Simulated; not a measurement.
# LiNbO3: random displacements, part 2 of 2

The task, for LiNbO3: compute energies and forces of randomly disturbed cells.

DFT r2SCAN, scalar-relativistic, plane waves, PAW.

## 6. rms move = 0.099 Å

Input file input.yaml:

```yaml
crystal:
  lattice:
    - [2.3015357512, 1.5590781551, 4.4226077032]
    - [-2.8296462509, 1.7757378429, 4.6441206197]
    - [-0.0764224562, -2.9846071172, 4.4222327422]
  atoms:
    - { symbol: Li, position: [0.3218015546, 0.38862664, 0.3568036971] }
    - { symbol: Li, position: [0.6479639319, 0.6257658984, 0.6607846386] }
    - { symbol: Nb, position: [0.1590956667, 0.1440802127, 0.133617314] }
    - { symbol: Nb, position: [0.8661250181, 0.8563652089, 0.8622209699] }
    - { symbol: O, position: [0.556809429, 0.9336682942, 0.2283735548] }
    - { symbol: O, position: [0.2259166153, 0.5722049008, 0.935267367] }
    - { symbol: O, position: [0.9707435472, 0.2225191481, 0.5364127841] }
    - { symbol: O, position: [0.426584784, 0.0534890815, 0.7897190609] }
    - { symbol: O, position: [0.7908563302, 0.4263213054, 0.0414047881] }
    - { symbol: O, position: [0.0341031232, 0.7769593099, 0.4553958255] }
basis:
  ecutwfc: 500
kpoints:
  mp_grid: { grid: [6, 6, 6] }
hamiltonian:
  xc: r2scan
scf:
  occupations: { method: gaussian, width: 0.05 }
output:
  forces: true
  stress: true
  eigenvalues: true
```

Command:

```bash
dft run input.yaml --threads 2 --pin off --max-ram 5120MiB --backend cpu --events-out ev --progress --plain --runs-dir out
```

The program printed:

```text
Warning: RAYON_NUM_THREADS=2 ignored (pool sized by the plan → 2); use --threads N
Engine: dft, x86_64-unknown-linux-gnu
Pseudopotentials: kind: paw
Pseudopotential: Li, paw, valence charge 3, recommended cutoff 500 eV (meta_gga), Li.paw
Pseudopotential: Nb, paw, valence charge 13, recommended cutoff 500 eV (meta_gga), Nb.paw
Pseudopotential: O, paw, valence charge 6, recommended cutoff 500 eV (meta_gga), O.paw
Functional definition: r2SCAN
  parameter k0 = 0.174
  parameter k1 = 0.065
  parameter a1 = 4.9479
  exchange = r2scan_x(k0 = k0, k1 = k1, a1 = a1)
  correlation = r2scan_c
Crystal: 10 atoms, lattice volume = 106.881 Å³
Basis set: ecut = 500 eV, 2711 PW (Γ), exchange–correlation on 160×180×160 points (64 copies of the dense FFT grid, shifted against one another)
Bands: 44, of which v1, the nominal top of the filled ones, is band 34 counted from 1 (33 counted from 0)
Symmetry: 1 space group operations
Space group: P1 (ITA 1), of the structure as read, at distance tolerance 4.7e-5 Å
k-points: 112 of 216 (time reversal used)
Non-local potential: Li, projectors of the file, l = 0: 3, l = 1: 2, l = 2: 1
Non-local potential: Nb, projectors of the file, l = 0: 3, l = 1: 2, l = 2: 2, l = 3: 1
Non-local potential: O, projectors of the file, l = 0: 2, l = 1: 2, l = 2: 1
PAW form: soft (Blöchl's): semilocal exchange-correlation on the pseudo side does not see the compensation charge
PAW frozen core: Nb, regenerated for the run's functional (the file was generated under x = pbe(κ = 0.804, μ = 0.2195149727645171), c = pbe(β = 0.06672455060314922))
PAW frozen core: O, regenerated for the run's functional (the file was generated under x = pbe(κ = 0.804, μ = 0.2195149727645171), c = pbe(β = 0.06672455060314922))
PAW one-centre angular grid: Li, 302 points (default); XC on 327 of its mesh's 2665 points in the sphere
PAW one-centre angular grid: Nb, 590 points (default); XC on 160 Gauss nodes
PAW one-centre angular grid: O, 302 points (default); XC on 160 Gauss nodes
Initial density: superposition of atomic densities (neutral atoms: chi_scale 0, normalization atom), corrected by the library's trained network
Initial wavefunctions: pseudopotential atomic-orbital guess
Functional: x = r2scan, c = r2scan; τ floored in thin density (d = 2e-4 eV/Å³)
SCF iter   1: F=—  HF=-12958.638992 eV  |F-HF|=—  |Δ(HF+E_count)|=         —  Δρ=1.53e-2  dr2=3.50e-1  dr2_τ=6.87e-1  ethr=1.77e-3  ⟨swp⟩=6.2  Hψ=19608  notcnv=0  defer=18
preconditioner: auto → Resta (q_TF=auto, 2.530 Å⁻¹)  ε∞=4.8  [insulator: Δε(μ)=3.784 eV  Ē_g=12.792 eV  σ=0.050 eV  W_gap=1.00  n_scr=26 (ndim 8)  ℏωp=24.9 eV  f_vac=0.021  D(μ)=0.00/eV (n_scr^D=0)  ε∞_Penn≈4.8]
SCF iter   2: F=—  HF=-12958.725559 eV  |F-HF|=—  |Δ(HF+E_count)|=   8.66e-2  Δρ=7.39e-3  dr2=1.99e-2  dr2_τ=1.89e-2  ethr=5.14e-4  ⟨swp⟩=2.1  Hψ=9077  notcnv=0  defer=222
SCF iter   3: F=—  HF=-12958.725408 eV  |F-HF|=—  |Δ(HF+E_count)|=   1.51e-4  Δρ=3.17e-3  dr2=5.51e-3  dr2_τ=5.87e-4  ethr=2.93e-5  ⟨swp⟩=2.0  Hψ=7933  notcnv=0  defer=110
automatic band count: iteration 3 solves 43 bands in place of 44: the levels show a gap, and the empty bands left out lie too high to hold charge; the band table lists the bands solved (type scf.n_extra_bands for more)
SCF iter   4: F=—  HF=-12958.725492 eV  |F-HF|=—  |Δ(HF+E_count)|=   8.37e-5  Δρ=7.42e-4  dr2=3.13e-4  dr2_τ=5.29e-5  ethr=8.10e-6  ⟨swp⟩=3.0  Hψ=8957  notcnv=0  defer=110
SCF iter   5: F=—  HF=-12958.725583 eV  |F-HF|=—  |Δ(HF+E_count)|=   9.07e-5  Δρ=3.14e-4  dr2=8.41e-5  dr2_τ=1.54e-5  ethr=4.60e-7  ⟨swp⟩=2.0  Hψ=7304  notcnv=0  defer=110
SCF iter   6: F=—  HF=-12958.725726 eV  |F-HF|=—  |Δ(HF+E_count)|=   1.43e-4  Δρ=6.82e-5  dr2=4.92e-6  dr2_τ=5.86e-7  ethr=1.24e-7  ⟨swp⟩=2.0  Hψ=7015  notcnv=0  defer=110
SCF iter   7: F=—  HF=-12958.725728 eV  |F-HF|=—  |Δ(HF+E_count)|=   2.02e-6  Δρ=2.75e-5  dr2=7.69e-7  dr2_τ=1.11e-7  ethr=7.23e-9  ⟨swp⟩=2.1  Hψ=7261  notcnv=0  defer=110
SCF iter   8: F=—  HF=-12958.725728 eV  |F-HF|=—  |Δ(HF+E_count)|=   3.06e-8  Δρ=1.25e-5  dr2=1.56e-7  dr2_τ=2.09e-8  ethr=1.13e-9  ⟨swp⟩=2.0  Hψ=7054  notcnv=0  defer=110
SCF iter   9: F=-12958.725728 eV  HF=-12958.725728 eV  |F-HF|=3.22e-10  |Δ(HF+E_count)|=   3.93e-9  Δρ=3.23e-6  dr2=1.05e-8  dr2_τ=1.09e-9  ethr=1.47e-10  ⟨swp⟩=9.8  Hψ=16657  notcnv=0
SCF 1 converged in 9 iterations: F = -12958.725728 eV  dr2 = 1.05e-8
SCF converged after 9 iterations
Free energy (F): -12958.725728 eV
Harris-Foulkes:  -12958.725728 eV  (|F-HF|=3.22e-10)
Internal energy: -12958.725728 eV  (E = F + TS)
E sigma→0 (E₀):  -12958.725728 eV
Fermi energy:    8.928018 eV
--- Per-component energies (eV) ---
  E_band       = -592.989954
  E_kinetic    = 1905.637282
  E_local      = -4621.913583  (includes V_loc(G=0)·N_el)
  E_nonlocal   = 448.008560
  E_hartree    = 1608.167673
  E_xc         = -806.900282
  E_vxc        = -1146.607997  (∫ρ·V_xc dr)
  E_paw        = -7182.354251  (= ΣΔE_a)
  E_vpaw       = -467.631745  (= ΣTr[D̂ρ^β])
  E_aug_tail   = 0.005981  (compensation charges beyond the density's cutoff)
  E_vtau       = 73.174211  (kinetic-family band-sum trace: ∫τ·v_τ [+ j·A + Jᵃ·Aᵃ] dr)
  E_ewald      = -4308.800601
  E_core_change = -0.576507  (= ΣΔE_core)
  E_smearing   = -0.000000  (= −TS)
  E_closure    = -0.000000  (closes the sum)
  Σ components = -12958.725728   (vs F -12958.725728, Δ=0.00e0)
--- Forces (eV/Å), atoms counted from 1 ---
  atom   1  Li    -0.00472668    -0.05144535     0.46424915
  atom   2  Li     0.30344233     0.30399388    -0.03532303
  atom   3  Nb    -3.04203469    -6.61130263    -0.82254853
  atom   4  Nb    -1.08592151     5.22070792    -1.68730281
  atom   5  O      1.23113147    -0.70788257     2.75485267
  atom   6  O      4.02743576    -1.02953010     1.64593021
  atom   7  O     -0.08701829    -2.68945956     0.76351019
  atom   8  O      2.04208326     3.35661462    -2.64083093
  atom   9  O     -2.92926454     0.65422086    -0.67066178
  atom  10  O     -0.45510434     1.55408248     0.22811393
  max |Σ_I F_I| component: 2.28e-5 eV/Å
--- Stress (GPa, compression-positive) ---
       27.868344      16.743236      12.750920
       16.743232      -1.604916     -12.528773
       12.750930     -12.528768      17.496872
  P = ⅓ Tr σ = 14.5868 GPa (145.868 kbar)
--- Band table (eV; the first three rows and the last of 112) ---
  k-point 0: bands = ["-49.0442", "-48.6653", "-36.9419", "-36.8065", "-25.2946", "-24.6719", "-24.5445", "-24.3515", "-24.2735", "-23.9735", "-11.5159", "-10.9192", "-10.2044", "-9.5478", "-9.2975", "-9.2142", "1.9360", "2.4714", "2.6081", "2.8917", "3.0504", "3.5970", "3.7539", "4.0127", "4.6576", "4.8563", "5.1952", "5.3193", "5.6309", "6.0641", "6.2497", "6.7328", "6.8921", "7.0495", "11.2328", "11.6225", "11.9772", "12.2023", "12.4599", "13.2284", "14.1967", "14.3581", "15.8923"]
  k-point 1: bands = ["-49.0432", "-48.6663", "-36.9419", "-36.8066", "-25.2964", "-24.6818", "-24.5329", "-24.3445", "-24.2770", "-23.9789", "-11.4375", "-10.9436", "-10.2075", "-9.5602", "-9.3457", "-9.1973", "1.9214", "2.3720", "2.5466", "2.7097", "3.3154", "3.4659", "3.7737", "4.0589", "4.4825", "5.0165", "5.1800", "5.5169", "5.7288", "6.0553", "6.2085", "6.6247", "6.8792", "7.0948", "11.2989", "11.5847", "11.9796", "12.2370", "12.3980", "13.2292", "14.1818", "14.4025", "16.0592"]
  k-point 2: bands = ["-49.0413", "-48.6683", "-36.9417", "-36.8068", "-25.3000", "-24.6989", "-24.5094", "-24.3436", "-24.2721", "-23.9913", "-11.2650", "-10.9916", "-10.2064", "-9.6022", "-9.4469", "-9.1666", "1.8243", "2.2537", "2.4290", "2.6673", "3.1335", "3.6780", "3.8383", "4.0988", "4.4086", "5.0165", "5.1964", "5.7370", "5.8399", "5.9959", "6.1616", "6.7133", "6.8844", "7.0897", "11.2807", "11.5105", "12.0195", "12.1268", "12.4848", "13.2953", "14.1550", "14.3340", "16.4314"]
  k-point 111: bands = ["-49.0439", "-48.6655", "-36.9420", "-36.8066", "-25.2985", "-24.6745", "-24.5608", "-24.3509", "-24.2590", "-23.9727", "-11.2732", "-10.9263", "-10.2374", "-9.5936", "-9.4242", "-9.2623", "1.9486", "2.8225", "2.9253", "3.0763", "3.2591", "3.4644", "3.7665", "3.7890", "4.2498", "4.4525", "4.9784", "5.3476", "5.7798", "5.9966", "6.1860", "6.4435", "6.7942", "6.9738", "10.9459", "11.9271", "12.0937", "12.3786", "12.7090", "13.2170", "14.0713", "14.8653", "16.4876"]
```

Wall time 46 s (2 threads of AMD EPYC 7R43 (Zen 3), shared host); peak memory 0.95 GiB.

## 7. rms move = 0.442 Å

Input file input.yaml:

```yaml
crystal:
  lattice:
    - [2.6299890631, 1.5058621356, 4.7525738576]
    - [-2.5975650861, 1.523990486, 4.7290000206]
    - [0.0319116005, -3.0672136154, 4.7526426643]
  atoms:
    - { symbol: Li, position: [0.389364642, 0.3787936129, 0.2701776463] }
    - { symbol: Li, position: [0.6483501581, 0.6163933621, 0.6304975929] }
    - { symbol: Nb, position: [0.2194837062, 0.0974508457, 0.2170339863] }
    - { symbol: Nb, position: [0.8356657649, 0.8408054212, 0.9322657206] }
    - { symbol: O, position: [0.5283318025, 1.0147133991, 0.152458048] }
    - { symbol: O, position: [0.1910336033, 0.6415474428, 0.9289813105] }
    - { symbol: O, position: [1.0496204465, 0.1283816571, 0.5378139422] }
    - { symbol: O, position: [0.3236948168, 0.1246104041, 0.8227543835] }
    - { symbol: O, position: [0.6897538097, 0.3834307051, 0.1453533665] }
    - { symbol: O, position: [0.1247012501, 0.77387315, 0.3626640031] }
basis:
  ecutwfc: 500
kpoints:
  mp_grid: { grid: [6, 6, 6] }
hamiltonian:
  xc: r2scan
scf:
  occupations: { method: gaussian, width: 0.05 }
output:
  forces: true
  stress: true
  eigenvalues: true
```

Command:

```bash
dft run input.yaml --threads 2 --pin off --max-ram 5120MiB --backend cpu --events-out ev --progress --plain --runs-dir out
```

The program printed:

```text
[... 44 lines left out ...]
SCF 1 converged in 11 iterations: F = -12936.048150 eV  dr2 = 6.72e-8
SCF converged after 11 iterations
Free energy (F): -12936.048150 eV
Harris-Foulkes:  -12936.048150 eV  (|F-HF|=1.50e-8)
Internal energy: -12936.048150 eV  (E = F + TS)
E sigma→0 (E₀):  -12936.048150 eV
Fermi energy:    8.452320 eV
--- Per-component energies (eV) ---
  E_band       = -669.591862
  E_kinetic    = 1952.477730
  E_local      = -5493.065761  (includes V_loc(G=0)·N_el)
  E_nonlocal   = 467.869132
  E_hartree    = 1982.514045
  E_xc         = -811.342720
  E_vxc        = -1154.865216  (∫ρ·V_xc dr)
  E_paw        = -7193.051437  (= ΣΔE_a)
  E_vpaw       = -481.616175  (= ΣTr[D̂ρ^β])
  E_aug_tail   = 0.006057  (compensation charges beyond the density's cutoff)
  E_vtau       = 74.575939  (kinetic-family band-sum trace: ∫τ·v_τ [+ j·A + Jᵃ·Aᵃ] dr)
  E_ewald      = -3840.878689
  E_core_change = -0.576507  (= ΣΔE_core)
  E_smearing   = -0.000000  (= −TS)
  E_closure    = -0.000000  (closes the sum)
  Σ components = -12936.048150   (vs F -12936.048150, Δ=0.00e0)
--- Forces (eV/Å), atoms counted from 1 ---
  atom   1  Li    -4.01871890    -3.83630791    -0.99643133
  atom   2  Li     0.16438837    -0.83139816     1.24801240
  atom   3  Nb   -32.92433209    -3.51311389   -40.60761532
  atom   4  Nb    10.46768592    13.28367565   -13.92608616
  atom   5  O     22.28661902     6.36542045    32.99176398
  atom   6  O      7.64627783    -1.08851763     3.88872062
  atom   7  O     -9.61702915   -15.98844462    12.40269305
  atom   8  O      2.17519134     3.17255372    -0.09622025
  atom   9  O      2.87824597     6.52848686     6.61135924
  atom  10  O      0.94168913    -4.09241517    -1.51602606
  max |Σ_I F_I| component: 1.70e-4 eV/Å
--- Stress (GPa, compression-positive) ---
      109.596440      64.830114      28.445138
       64.830123      67.683804      -7.366987
       28.445152      -7.366982      50.481393
  P = ⅓ Tr σ = 75.9205 GPa (759.205 kbar)
--- Band table (eV; the first three rows and the last of 112) ---
  k-point 0: bands = ["-50.6724", "-49.2615", "-40.0520", "-36.9260", "-29.7955", "-27.3023", "-26.0924", "-25.8147", "-25.4363", "-24.1393", "-13.0400", "-11.6728", "-11.1193", "-9.4910", "-8.5936", "-8.2954", "-3.1006", "-2.9526", "-1.0738", "0.5397", "1.2290", "2.3302", "2.6323", "3.0023", "3.9021", "4.6024", "5.0766", "5.4790", "5.9745", "6.4687", "6.5555", "7.0626", "7.7646", "7.9740", "9.2713", "9.8634", "9.9734", "10.4190", "12.6872", "13.5607"]
  k-point 1: bands = ["-50.6714", "-49.2628", "-40.0520", "-36.9260", "-29.7767", "-27.3241", "-26.1141", "-25.7937", "-25.4436", "-24.1341", "-12.9997", "-11.6757", "-11.1171", "-9.5006", "-8.6128", "-8.3170", "-3.0930", "-2.9758", "-1.0510", "0.5908", "1.3304", "2.2517", "2.6935", "2.8996", "3.7981", "4.6641", "5.1215", "5.4554", "5.9591", "6.5160", "6.6743", "7.0112", "7.6754", "7.7769", "9.2697", "9.8006", "10.0807", "10.5548", "12.5949", "13.4893"]
  k-point 2: bands = ["-50.6695", "-49.2654", "-40.0520", "-36.9260", "-29.7381", "-27.3696", "-26.1499", "-25.7570", "-25.4595", "-24.1239", "-12.9171", "-11.6834", "-11.1105", "-9.5219", "-8.6383", "-8.3731", "-3.1007", "-3.0121", "-0.9878", "0.7497", "1.5517", "2.1555", "2.4737", "2.8862", "3.6817", "4.7264", "5.1723", "5.4348", "5.9009", "6.6146", "6.7511", "7.0016", "7.3552", "7.6952", "9.2205", "9.8588", "10.1568", "10.7551", "12.5080", "13.5310"]
  k-point 111: bands = ["-50.6724", "-49.2615", "-40.0520", "-36.9263", "-29.7955", "-27.3029", "-26.0922", "-25.8182", "-25.4346", "-24.1388", "-12.9880", "-11.6151", "-11.1258", "-9.5042", "-8.6288", "-8.4260", "-3.0811", "-2.9231", "-1.0859", "0.5731", "1.1611", "2.5916", "2.7390", "2.9128", "3.8529", "4.7221", "4.9000", "5.2799", "5.9640", "6.2827", "6.5120", "6.8486", "7.8362", "7.9123", "9.3486", "9.9272", "10.1710", "11.4535", "12.3988", "13.1583"]
```

Run time: 54 s. Hardware: 2 threads of AMD EPYC 7R43 (Zen 3), shared host; peak memory 1 GiB.

## 8. The scan collected

All points in order; energies are free energies above the reference cell:

```
rms move (Å)  ΔE (meV/atom)  largest force (eV/Å)  shortest distance (Å)  pressure (GPa)  gap on the mesh (eV)
       0.000            0.0                  0.00                   1.88             0.0                  4.43
       0.079          229.0                  5.57                   1.74            36.7                  4.25
       0.099          235.6                  7.32                   1.74            14.6                  3.48
       0.241          354.1                 10.35                   1.65            19.5                  4.06
       0.442         2503.4                 52.40                   1.39            75.9                  0.96
```

## 9. Results

The summary covers parts 1 to 2.

```
      quantity                                      value
costliest cell  2503.4 meV/atom at an rms move of 0.442 Å
```

What this shows: The cost runs from 229.0 to 2503.4 meV/atom. Energy over the square of the rms move lies between 6.1 and 37.0 eV/Å² per atom; a harmonic solid under isotropic random moves would keep it roughly constant, while strain and close contacts change it. The gap on the mesh stays between 0.96 and 4.43 eV. Where forces pass 15 eV/Å atoms stand far too close, the PAW spheres overlap strongly and those numbers are rough.
